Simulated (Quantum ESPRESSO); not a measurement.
Crystal: MoPd.

```
CELL_PARAMETERS angstrom
2.79390 0.00000 0.00000
-1.39695 2.41958 0.00000
0.00000 0.00000 4.56637
ATOMIC_POSITIONS crystal
Pd 0.33333 0.66667 0.00000
Mo 0.66667 0.33333 0.50000
```

The cell comes from a database or a generator and needn't be the stable form of this composition.

| Property | Result |
| --- | --- |
| Program | Quantum ESPRESSO 7.5 |
| Task | Wannier functions |
| Functional | PBEsol |
| Potentials or basis | PseudoDojo 0.4.1 SR PBEsol standard |
| Cutoff | 1116 eV |
| Density cutoff | 4463 eV |
| k mesh | 9 × 9 × 5 |
| Occupations | fermi-dirac, width 0.05 eV |
| Spin | no spin polarisation |
| Iterations | 0 |
| Mixing beta | 0.5 |
| Most SCF iterations | 120 |
| SCF threshold | 4e-10 Ry |
| k mesh for the Wannier functions | 7 × 7 × 4 |
| Projections | Pd spd, Mo spd |

Start: atomic projections with disentanglement, frozen window up to 3.0 eV over the reference level; the lowest 8 bands are left out; no minimisation of the spread. The reference level is the Fermi level, or the middle of the gap.

Task: With atomic projections with disentanglement, how many functions result, how localised are they, and how well do they interpolate the bands?

Result: 18 functions with spreads from 0.72 to 5.88 Å², 42.6 Å² in all; they miss the direct bands by 11 meV (root mean square).

Wannier functions:
| function | nearest atom | distance (Å) | spread (Å²) | on-site energy from the reference level (eV) |
| --- | --- | --- | --- | --- |
| 1 | 1 Pd | 0.02 | 3.30 | 7.03 |
| 2 | 1 Pd | 0.39 | 3.53 | 11.98 |
| 3 | 1 Pd | 0.51 | 3.70 | 12.92 |
| 4 | 1 Pd | 0.41 | 3.75 | 12.58 |
| 5 | 1 Pd | 0.00 | 0.72 | -2.92 |
| 6 | 1 Pd | 0.00 | 0.75 | -2.86 |
| 7 | 1 Pd | 0.00 | 0.73 | -2.87 |
| 8 | 1 Pd | 0.01 | 0.73 | -2.64 |
| 9 | 1 Pd | 0.00 | 0.72 | -2.64 |
| 10 | 2 Mo | 0.03 | 3.91 | 9.87 |
| 11 | 2 Mo | 0.70 | 4.60 | 15.11 |
| 12 | 2 Mo | 0.38 | 5.68 | 14.68 |
| 13 | 2 Mo | 0.39 | 5.88 | 14.64 |
| 14 | 2 Mo | 0.02 | 0.97 | 0.66 |
| 15 | 2 Mo | 0.02 | 0.90 | 0.69 |
| 16 | 2 Mo | 0.04 | 0.93 | 0.67 |
| 17 | 2 Mo | 0.02 | 0.90 | 0.72 |
| 18 | 2 Mo | 0.04 | 0.93 | 0.69 |

Parts of the spread (Å²): invariant 15.92, diagonal 3.256, off-diagonal 23.43, total 42.61. Against the direct bands the interpolation misses by 11 meV (root mean square) and 78 meV at most, for states up to 1 eV over the reference level.

Time and hardware: the Quantum ESPRESSO run behind this (2 atoms in its input) took 3.9 min of wall time on one thread of Intel Xeon 6975P-C (Granite Rapids). The host was shared with other jobs, which can slow a run.
